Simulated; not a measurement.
**SiGe2N: from a guess to a relaxed structure**

Where does this trial cell of SiGe2N go when cell and atoms are let free?

Method: DFT PBE, scalar-relativistic, plane waves, PAW.

## Step 1: The structure to begin with

It takes space group Pmm2 (No. 25, orthorhombic). The conventional cell has a = 3.093 Å, b = 4.576 Å, c = 4.868 Å, α = 90.00°, β = 90.00°, γ = 90.00°. Around Ge (site symmetry mm2) lie 4 N at 2.76 to 3.01 Å and 4 Si at 2.80 Å and 4 Ge at 3.09 to 3.14 Å. Around Ge (site symmetry mm2) lie 4 Si at 2.76 to 3.01 Å and 4 N at 2.80 Å and 4 Ge at 3.09 to 3.14 Å. 

As a file:

```
Si Ge N
1.0
     3.09330    0.00000    0.00000
     0.00000    4.57592    0.00000
     0.00000    0.00000    4.86819
Si Ge N
1 2 1
Direct
  0.00000 0.50000 0.31010
  0.50000 0.00000 0.22105
  0.50000 0.50000 0.77934
  0.00000 0.00000 0.68951
```

Recipe of the guess: species swapped into a database cell of Ti2CuNi (Pmm2, No. 25), with Ge on the Ti sites, Si on the Cu sites and N on the Ni sites. The dimensions are guesses.

## Step 2: The guess as it stands, on a coarse mesh

The input, input.yaml:

```yaml
crystal:
  lattice:
    - [3.09329538, 0.0, 0.0]
    - [0.0, 4.57592305, 0.0]
    - [0.0, 0.0, 4.86818827]
  atoms:
    - { symbol: Si, position: [0.0, 0.5, 0.31009799] }
    - { symbol: Ge, position: [0.5, 0.0, 0.221053] }
    - { symbol: Ge, position: [0.5, 0.5, 0.779342] }
    - { symbol: "N", position: [0.0, 0.0, 0.68950701] }
basis:
  ecutwfc: 420
kpoints:
  mp_grid: { grid: [6, 4, 4] }
hamiltonian:
  xc: pbe
scf:
  occupations: { method: gaussian, width: 0.1 }
  lower_state_search: "off"
output:
  forces: true
  stress: true
  eigenvalues: true
```

Command:

```bash
> dft run input.yaml --threads 1 --pin off --max-ram 2560MiB --backend cpu --events-out ev --progress --plain --runs-dir out
```

Further runs follow: a loose first relaxation; relaxation on the finer mesh.

Q: Predict the outcome of this session. Wanted: conventional cell; volume; energy over the elements; gap on the mesh.

As calculated:

| quantity | value |
| --- | --- |
| symmetry at the end (tolerance 0.05 Å) | space group Pmm2 (No. 25) |
| conventional cell | a = 3.100 Å, b = 4.039 Å, c = 5.155 Å, α = 90.00°, β = 90.00°, γ = 90.00° |
| volume | 16.13 Å³/atom |
| energy over the elements (uncorrected; H, N, O, F and Cl as molecules) | +0.37 eV/atom |
| gap on the mesh | none (metal) |

What this shows: The space group Pmm2 (No. 25) is kept, and the volume per atom shrinks by 6.3 % from the first guess. The formation energy is positive, so the separate elements lie lower. No finished test with a distortion of lower symmetry is shown, so the end may be a saddle point. The final runs have no spin polarisation, so no magnetic state was tried and one may lie lower.

Wall time of the runs with 4 atoms in the input, where recorded: PBE single point, 2.8 s; PBE cell relaxation (2 runs), 49 s to 8.1 min each. They ran on one thread of Intel Xeon 6975P-C (Granite Rapids). This isn't a like-for-like benchmark. The hosts were shared, so the times are rough. The program was a development build.
